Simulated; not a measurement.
# Al2Ru: element swaps in one structure, part 2 of 4

What happens to the structure of Al2Ru under Ru → Si; Al → Si, Ru → Mo? Each swap replaces an element on all its sites; cell and atoms are relaxed again.

DFT r2SCAN, scalar-relativistic, plane waves, PAW.

## 5. The relaxation (Al2Si)

input.yaml reads:

```yaml
crystal:
  lattice:
    - [-1.6932543418, 1.6932543418, 4.0546154677]
    - [1.6932543418, -1.6932543418, 4.0546154677]
    - [1.6932543418, 1.6932543418, -4.0546154677]
  atoms:
    - { symbol: Al, position: [0.6634638874, 0.6634638874, 0.0] }
    - { symbol: Al, position: [0.3365361126, 0.3365361126, 0.0] }
    - { symbol: Si, position: [0.0, 0.0, 0.0] }
basis:
  ecutwfc: 500
kpoints:
  mp_grid: { grid: [18, 18, 18] }
hamiltonian:
  xc: r2scan
scf:
  occupations: { method: gaussian, width: 0.1 }
output:
  forces: true
  stress: true
  eigenvalues: true
relax:
  adjacent_minimum: "off"
  f_tol: 0.01
  max_steps: 60
  cell: { stress_tol: 0.1 }
```

The run is started by

```
dft run input.yaml --threads 1 --pin off --max-ram 2560MiB --backend cpu --events-out ev --progress --plain --runs-dir out
```

The program printed:

```text
Warning: RAYON_NUM_THREADS=1 ignored (pool sized by the plan → 1); use --threads N
Engine: dft, aarch64-unknown-linux-gnu
Pseudopotentials: kind: paw
Pseudopotential: Al, paw, valence charge 3, recommended cutoff 500 eV (meta_gga), Al.paw
Pseudopotential: Si, paw, valence charge 4, recommended cutoff 500 eV (meta_gga), Si.paw
Functional definition: r2SCAN
  parameter k0 = 0.174
  parameter k1 = 0.065
  parameter a1 = 4.9479
  exchange = r2scan_x(k0 = k0, k1 = k1, a1 = a1)
  correlation = r2scan_c
Crystal: 3 atoms, lattice volume = 46.500 Å³
Basis set: ecut = 500 eV, 1187 PW (Γ), exchange–correlation on 144×144×144 points (64 copies of the dense FFT grid, shifted against one another)
Bands: 9, of which v1, the nominal top of the filled ones, is band 5 counted from 1 (4 counted from 0)
Symmetry: 16 space group operations
Space group: I4/mmm (ITA 139), of the structure as read, at distance tolerance 3.6e-5 Å
k-points: 480 of 5832
Non-local potential: Al, projectors of the file, l = 0: 2, l = 1: 2, l = 2: 1
Non-local potential: Si, projectors of the file, l = 0: 2, l = 1: 2, l = 2: 2
PAW form: soft (Blöchl's): semilocal exchange-correlation on the pseudo side does not see the compensation charge
PAW frozen core: Al, regenerated for the run's functional (the file was generated under x = pbe(κ = 0.804, μ = 0.2195149727645171), c = pbe(β = 0.06672455060314922))
PAW frozen core: Si, regenerated for the run's functional (the file was generated under x = pbe(κ = 0.804, μ = 0.2195149727645171), c = pbe(β = 0.06672455060314922))
PAW one-centre angular grid: Al, 302 points (default); XC on 160 Gauss nodes
PAW one-centre angular grid: Si, 302 points (default); XC on 160 Gauss nodes
Initial density: superposition of atomic densities (neutral atoms: chi_scale 0, normalization atom), corrected by the library's trained network
Initial wavefunctions: pseudopotential atomic-orbital guess
Functional: x = r2scan, c = r2scan; τ floored in thin density (d = 2e-4 eV/Å³)
SCF iter   1: F=—  HF=-1719.183285 eV  |F-HF|=—  |Δ(HF+E_count)|=         —  Δρ=4.20e-3  dr2=8.85e-3  dr2_τ=1.38e-2  ethr=1.77e-3  ⟨swp⟩=5.5  Hψ=34184  notcnv=0
preconditioner: auto → Kerker (q_TF=auto, 2.112 Å⁻¹)  [metal: Δε(μ)=0.009 eV  Ē_g=8.587 eV  σ=0.100 eV  W_gap=0.05  n_scr=10 (ndim 8)  ℏωp=17.2 eV  f_vac=0.000  D(μ)=1.04/eV (n_scr^D=10)]
SCF iter   2: F=—  HF=-1719.210792 eV  |F-HF|=—  |Δ(HF+E_count)|=   2.75e-2  Δρ=3.32e-3  dr2=5.59e-3  dr2_τ=1.30e-5  ethr=8.85e-5  ⟨swp⟩=2.0  Hψ=12331  notcnv=0  defer=147
SCF iter   3: F=—  HF=-1719.209550 eV  |F-HF|=—  |Δ(HF+E_count)|=   1.24e-3  Δρ=3.29e-4  dr2=2.59e-5  dr2_τ=6.43e-6  ethr=5.59e-5  ⟨swp⟩=1.0  Hψ=4175  notcnv=0  defer=147
SCF iter   4: F=—  HF=-1719.209780 eV  |F-HF|=—  |Δ(HF+E_count)|=   2.30e-4  Δρ=2.43e-4  dr2=2.98e-5  dr2_τ=3.13e-7  ethr=2.59e-7  ⟨swp⟩=2.0  Hψ=6601  notcnv=0  defer=147
SCF iter   5: F=—  HF=-1719.209779 eV  |F-HF|=—  |Δ(HF+E_count)|=   1.08e-6  Δρ=3.95e-5  dr2=5.41e-7  dr2_τ=9.79e-9  ethr=2.59e-7  ⟨swp⟩=2.3  Hψ=6640  notcnv=0  defer=147
SCF iter   6: F=-1719.209780 eV  HF=-1719.209780 eV  |F-HF|=1.25e-7  |Δ(HF+E_count)|=   9.37e-7  Δρ=1.55e-5  dr2=8.44e-8  dr2_τ=9.54e-10  ethr=1.00e-9  ⟨swp⟩=6.3  Hψ=24614  notcnv=0
SCF 1 converged in 6 iterations: F = -1719.209780 eV  dr2 = 8.44e-8
relax step   1: F+E_penalty+E_count = -1719.20977987 eV  Δ(F+E_penalty+E_count) = +0.000e0 eV  max|allowed force component| = 3.921e-2 eV/Å  Δτ_max = 0.0000 Å  P = -0.016 GPa  Ω = 46.500 Å³  (6 SCF iters, dr2 threshold 1.00e-7 eV, accepted)
Crystal: 3 atoms, lattice volume = 46.549 Å³
Basis set: ecut = 500 eV, 1171 PW (Γ), exchange–correlation on 144×144×144 points (64 copies of the dense FFT grid, shifted against one another)
Initial density: handed on by an earlier stage of this run
Initial wavefunctions: those handed on with the density
iter 1 solved again at ethr=9.85e-7 eV; its pass at ethr=3.10e-3 eV (dr2=9.85e-5 eV) is discarded
SCF iter   1: F=—  HF=-1719.210320 eV  |F-HF|=—  |Δ(HF+E_count)|=         —  Δρ=2.89e-4  dr2=9.61e-5  dr2_τ=1.68e-6  ethr=9.85e-7  ⟨swp⟩=2.3  Hψ=34580  notcnv=0
preconditioner: auto → Kerker (q_TF=auto, 2.111 Å⁻¹)  [metal: Δε(μ)=0.017 eV  Ē_g=8.577 eV  σ=0.100 eV  W_gap=0.10  n_scr=10 (ndim 8)  ℏωp=17.2 eV  f_vac=0.000  D(μ)=0.99/eV (n_scr^D=2)]
SCF iter   2: F=—  HF=-1719.210306 eV  |F-HF|=—  |Δ(HF+E_count)|=   1.38e-5  Δρ=1.78e-4  dr2=3.53e-5  dr2_τ=1.48e-8  ethr=9.61e-7  ⟨swp⟩=1.0  Hψ=4320  notcnv=0
SCF iter   3: F=-1719.210296 eV  HF=-1719.210296 eV  |F-HF|=4.29e-8  |Δ(HF+E_count)|=   1.03e-5  Δρ=1.74e-5  dr2=1.88e-7  dr2_τ=1.63e-9  ethr=3.00e-9  ⟨swp⟩=4.4  Hψ=27560  notcnv=0
SCF 2 converged in 3 iterations: F = -1719.210296 eV  dr2 = 1.88e-7
relax step   2: F+E_penalty+E_count = -1719.21029593 eV  Δ(F+E_penalty+E_count) = -5.161e-4 eV  max|allowed force component| = 5.365e-3 eV/Å  Δτ_max = 0.0025 Å  P = -0.046 GPa  Ω = 46.549 Å³  energy of the carried Pulay correction = -1.462e-6 eV  (3 SCF iters, dr2 threshold 3.00e-7 eV, accepted)
Crystal: 3 atoms, lattice volume = 46.525 Å³
iter 1 solved again at ethr=6.92e-8 eV; its pass at ethr=3.10e-3 eV (dr2=6.92e-6 eV) is discarded
SCF iter   1: F=—  HF=-1719.210340 eV  |F-HF|=—  |Δ(HF+E_count)|=         —  Δρ=1.02e-4  dr2=6.45e-6  dr2_τ=4.80e-7  ethr=6.92e-8  ⟨swp⟩=2.1  Hψ=35041  notcnv=0
preconditioner: auto → Kerker (q_TF=auto, 2.112 Å⁻¹)  [metal: Δε(μ)=0.005 eV  Ē_g=8.580 eV  σ=0.100 eV  W_gap=0.03  n_scr=10 (ndim 8)  ℏωp=17.2 eV  f_vac=0.000  D(μ)=0.99/eV (n_scr^D=2)]
SCF iter   2: F=—  HF=-1719.210340 eV  |F-HF|=—  |Δ(HF+E_count)|=   3.43e-7  Δρ=6.61e-5  dr2=2.72e-6  dr2_τ=2.45e-9  ethr=6.45e-8  ⟨swp⟩=1.0  Hψ=4320  notcnv=0
SCF iter   3: F=-1719.210340 eV  HF=-1719.210339 eV  |F-HF|=1.45e-8  |Δ(HF+E_count)|=   2.27e-7  Δρ=9.62e-6  dr2=5.65e-8  dr2_τ=3.59e-10  ethr=8.29e-10  ⟨swp⟩=3.0  Hψ=17716  notcnv=0
SCF 3 converged in 3 iterations: F = -1719.210340 eV  dr2 = 5.65e-8
relax step   3: F+E_penalty+E_count = -1719.21033951 eV  Δ(F+E_penalty+E_count) = -4.358e-5 eV  max|allowed force component| = 4.465e-4 eV/Å  Δτ_max = 0.0010 Å  P = +0.024 GPa  Ω = 46.525 Å³  energy of the carried Pulay correction = -7.460e-7 eV  (3 SCF iters, dr2 threshold 8.29e-8 eV, accepted)
Initial wavefunctions: pseudopotential atomic-orbital guess (no wavefunctions were taken with the density)
iter 1 solved again at ethr=1.31e-8 eV; its pass at ethr=3.10e-3 eV (dr2=1.31e-6 eV) is discarded
SCF iter   1: F=—  HF=-1719.210341 eV  |F-HF|=—  |Δ(HF+E_count)|=         —  Δρ=9.75e-6  dr2=5.58e-8  dr2_τ=4.80e-10  ethr=1.31e-8  ⟨swp⟩=3.1  Hψ=47707  notcnv=0
preconditioner: auto → Kerker (q_TF=auto, 2.112 Å⁻¹)  [metal: Δε(μ)=0.010 eV  Ē_g=8.580 eV  σ=0.100 eV  W_gap=0.06  n_scr=10 (ndim 8)  ℏωp=17.2 eV  f_vac=0.000  D(μ)=0.99/eV (n_scr^D=2)]
SCF iter   2: F=—  HF=-1719.210341 eV  |F-HF|=—  |Δ(HF+E_count)|=   4.22e-8  Δρ=6.51e-6  dr2=2.32e-8  dr2_τ=4.53e-11  ethr=5.58e-10  ⟨swp⟩=2.1  Hψ=6495  notcnv=0
SCF iter   3: F=—  HF=-1719.210341 eV  |F-HF|=—  |Δ(HF+E_count)|=   1.60e-8  Δρ=9.76e-7  dr2=5.40e-10  dr2_τ=2.10e-12  ethr=2.32e-10  ⟨swp⟩=2.0  Hψ=6669  notcnv=0
SCF iter   4: F=-1719.210341 eV  HF=-1719.210341 eV  |F-HF|=4.27e-11  |Δ(HF+E_count)|=  4.01e-10  Δρ=2.48e-7  dr2=2.87e-11  dr2_τ=3.85e-13  ethr=1.20e-12  ⟨swp⟩=4.4  Hψ=15071  notcnv=0
SCF 4 converged in 4 iterations: F = -1719.210341 eV  dr2 = 2.87e-11
relax step   4: F+E_penalty+E_count = -1719.21034066 eV  Δ(F+E_penalty+E_count) = -1.146e-6 eV  max|allowed force component| = 3.541e-4 eV/Å  Δτ_max = 0.0000 Å  P = +0.024 GPa  Ω = 46.525 Å³  stress off target by 3.88e-2 GPa  SCF on the basis re-selected at this cell (its energy is not comparable with the rows above)  (4 SCF iters)
basis re-selected at this cell: Δ(F+E_penalty+E_count) = -1.146e-6 eV, ΔP = -0.000 GPa vs the last step (what re-selecting the basis moved, of the pressure what is left beyond the Pulay correction that the steps carried, after the strain that the cell walked since its last selection, with what the two solves' SCF thresholds leave and, on support functions, any second-order correction that the steps lacked; it is no measure of the basis error at this ecutwfc). This SCF's stress stands 3.88e-2 GPa from its target on what of the cell is left free (relax.cell.stress_tol is 1.00e-1 GPa) and its largest allowed force component is 3.54e-4 eV/Å (relax.f_tol is 1.00e-2 eV/Å): within both
SCF converged after 4 iterations
Free energy (F): -1719.210341 eV
Harris-Foulkes:  -1719.210341 eV  (|F-HF|=4.27e-11)
Internal energy: -1719.205406 eV  (E = F + TS)
E sigma→0 (E₀):  -1719.207873 eV
Entropy (-TS):   -0.004935 eV (-1.645 meV/atom)
Fermi energy:    8.941649 eV
--- Per-component energies (eV) ---
  E_band       = 37.297999
  E_kinetic    = 88.160338
  E_local      = 17.010446  (includes V_loc(G=0)·N_el)
  E_nonlocal   = 43.708338
  E_hartree    = 3.230996
  E_xc         = -125.882909
  E_vxc        = -113.967271  (∫ρ·V_xc dr)
  E_paw        = -1465.236984  (= ΣΔE_a)
  E_vpaw       = -8.839842  (= ΣTr[D̂ρ^β])
  E_aug_tail   = 0.000004  (compensation charges beyond the density's cutoff)
  E_vtau       = 4.764003  (kinetic-family band-sum trace: ∫τ·v_τ [+ j·A + Jᵃ·Aᵃ] dr)
  E_ewald      = -279.998985
  E_core_change = -0.196649  (= ΣΔE_core)
  E_smearing   = -0.004935  (= −TS)
  E_closure    = 0.000000  (closes the sum)
  Σ components = -1719.210341   (vs F -1719.210341, Δ=0.00e0)
--- Forces (eV/Å), atoms counted from 1 ---
  atom   1  Al     0.00000000     0.00000000    -0.00035409
  atom   2  Al     0.00000000     0.00000000     0.00035409
  atom   3  Si    -0.00000000     0.00000000     0.00000000
  max |Σ_I F_I| component: 2.17e-19 eV/Å
--- Stress (GPa, compression-positive) ---
        0.015911      -0.000000      -0.000000
       -0.000000       0.015911      -0.000000
        0.000000      -0.000000       0.038765
  P = ⅓ Tr σ = 0.0235 GPa (0.235 kbar)
--- Band table (eV; the first three rows and the last of 480) ---
  k-point 0: bands = ["-4.2442", "4.9348", "5.2437", "9.2810", "9.2810", "11.0900", "11.0900", "11.2946", "12.9063"]
  k-point 1: bands = ["-4.1620", "4.9897", "5.3222", "8.6539", "8.8605", "10.4498", "10.6461", "12.0486", "13.4800"]
  k-point 2: bands = ["-3.9158", "5.1431", "5.5568", "7.6391", "8.0135", "9.4127", "9.8404", "13.4236", "14.7843"]
  k-point 479: bands = ["-2.4859", "-1.1195", "7.8902", "7.8902", "9.5687", "10.6475", "15.0921", "16.3366", "16.3366"]
--- Relaxed structure (3 steps of the walk, 3 accepted, 1 SCFs on fresh bases) ---
  F+E_penalty+E_count = -1719.21034066 eV   max|allowed force component| = 3.541e-4 eV/Å   (the final SCF, on the basis selected at the relaxed cell)
  cell:  # Å, volume = 46.5249 Å³
    - [-1.6972628515755754, 1.6972628515755754, 4.037632633399758]
    - [1.6972628515755754, -1.6972628515755754, 4.037632633399758]
    - [1.6972628515755754, 1.6972628515755754, -4.037632633399758]
  atoms:
    - { symbol: Al, position: [0.6632829061479125, 0.6632829061479125, -6.642464450643433e-35] }
    - { symbol: Al, position: [0.3367170938520874, 0.3367170938520874, -2.79789851126103e-35] }
    - { symbol: Si, position: [-2.6739950585265328e-20, -2.6739950585265325e-20, -1.5550571942091236e-36] }
```

Wall time 1.9 min (1 thread of Arm Neoverse V2, shared host); peak memory 0.78 GiB.

Step by step:

```
step  energy from step 1 (eV/cell)  largest force component (eV/Å)  pressure (GPa)  volume (Å³)
   1                        0.0000                          0.0392           -0.02        46.50
   2                       -0.0005                          0.0054           -0.05        46.55
   3                       -0.0006                          0.0004            0.02        46.52
   4                       -0.0006                          0.0004            0.02        46.52
```

Step 1 is the start. Step 4 repeats the geometry before it on a plane-wave basis chosen anew for that cell, so its energy need not be comparable with the rows above.

Lengths and angles in the start's conventional setting:

|  | before | after | change |
| --- | --- | --- | --- |
| a (Å) | 3.387 | 3.395 | +0.2 % |
| b (Å) | 3.387 | 3.395 | +0.2 % |
| c (Å) | 8.109 | 8.075 | -0.4 % |
| volume (Å³/atom) | 15.50 | 15.51 | +0.1 % |
| shortest distance (Å) | 2.651 | 2.637 | -0.5 % |
| space group (0.01 Å) | I4/mmm | I4/mmm | same |

The run keeps the 16 symmetry operations of the start, so it could not have lowered the symmetry.

## 6. Swap Al → Si, Ru → Mo

Si2Mo starts from the relaxed positions of Al2Ru, with all lengths scaled by 0.979, a guess from tabulated radii.

## 7. A first look at the start (Si2Mo)

input.yaml reads:

```yaml
crystal:
  lattice:
    - [-1.5284610442, 1.5284610442, 4.1347118266]
    - [1.5284610442, -1.5284610442, 4.1347118266]
    - [1.5284610442, 1.5284610442, -4.1347118266]
  atoms:
    - { symbol: Si, position: [0.6590940354, 0.6590940354, 0.0] }
    - { symbol: Si, position: [0.3409059646, 0.3409059646, 0.0] }
    - { symbol: Mo, position: [0.0, 0.0, 0.0] }
basis:
  ecutwfc: 500
kpoints:
  mp_grid: { grid: [8, 8, 8] }
hamiltonian:
  xc: r2scan
scf:
  occupations: { method: gaussian, width: 0.1 }
output:
  forces: true
  stress: true
  eigenvalues: true
```

The run is started by

```
dft run input.yaml --threads 1 --pin off --max-ram 2560MiB --backend cpu --events-out ev --progress --plain --runs-dir out
```

The program printed (excerpt; [...] marks lines left out):

```text
[...]
SCF converged after 7 iterations
Free energy (F): -6246.754479 eV
[...]
E sigma→0 (E₀):  -6246.753627 eV
Entropy (-TS):   -0.001704 eV (-0.568 meV/atom)
Fermi energy:    16.978615 eV
[...]
--- Forces (eV/Å), atoms counted from 1 ---
  atom   1  Si    -0.00000000     0.00000000     0.69507895
  atom   2  Si     0.00000000     0.00000000    -0.69507895
  atom   3  Mo     0.00000000     0.00000000     0.00000000
[...]
--- Stress (GPa, compression-positive) ---
       22.670071       0.000000      -0.000000
        0.000000      22.670071       0.000000
       -0.000000       0.000000     -14.309379
  P = ⅓ Tr σ = 10.3436 GPa (103.436 kbar)
--- Band table (eV; the first three rows and the last of 59) ---
  k-point 0: bands = ["-45.7430", "-19.2582", "-19.0271", "-19.0271", "2.2674", "9.3679", "11.9691", "13.1845", "14.4871", "14.4871", "17.5993", "20.3084", "20.6719", "21.0834", "21.0834"]
[...]
```

Wall time 5.3 s (1 thread of Arm Neoverse V2, shared host); peak memory 0.4 GiB.

From the probe: pressure 10.3 GPa, largest force 0.70 eV/Å, gap on this mesh none (metal). Stress or forces are large, so a loose relaxation on a coarse mesh comes first.

[end of part 2 of 4]
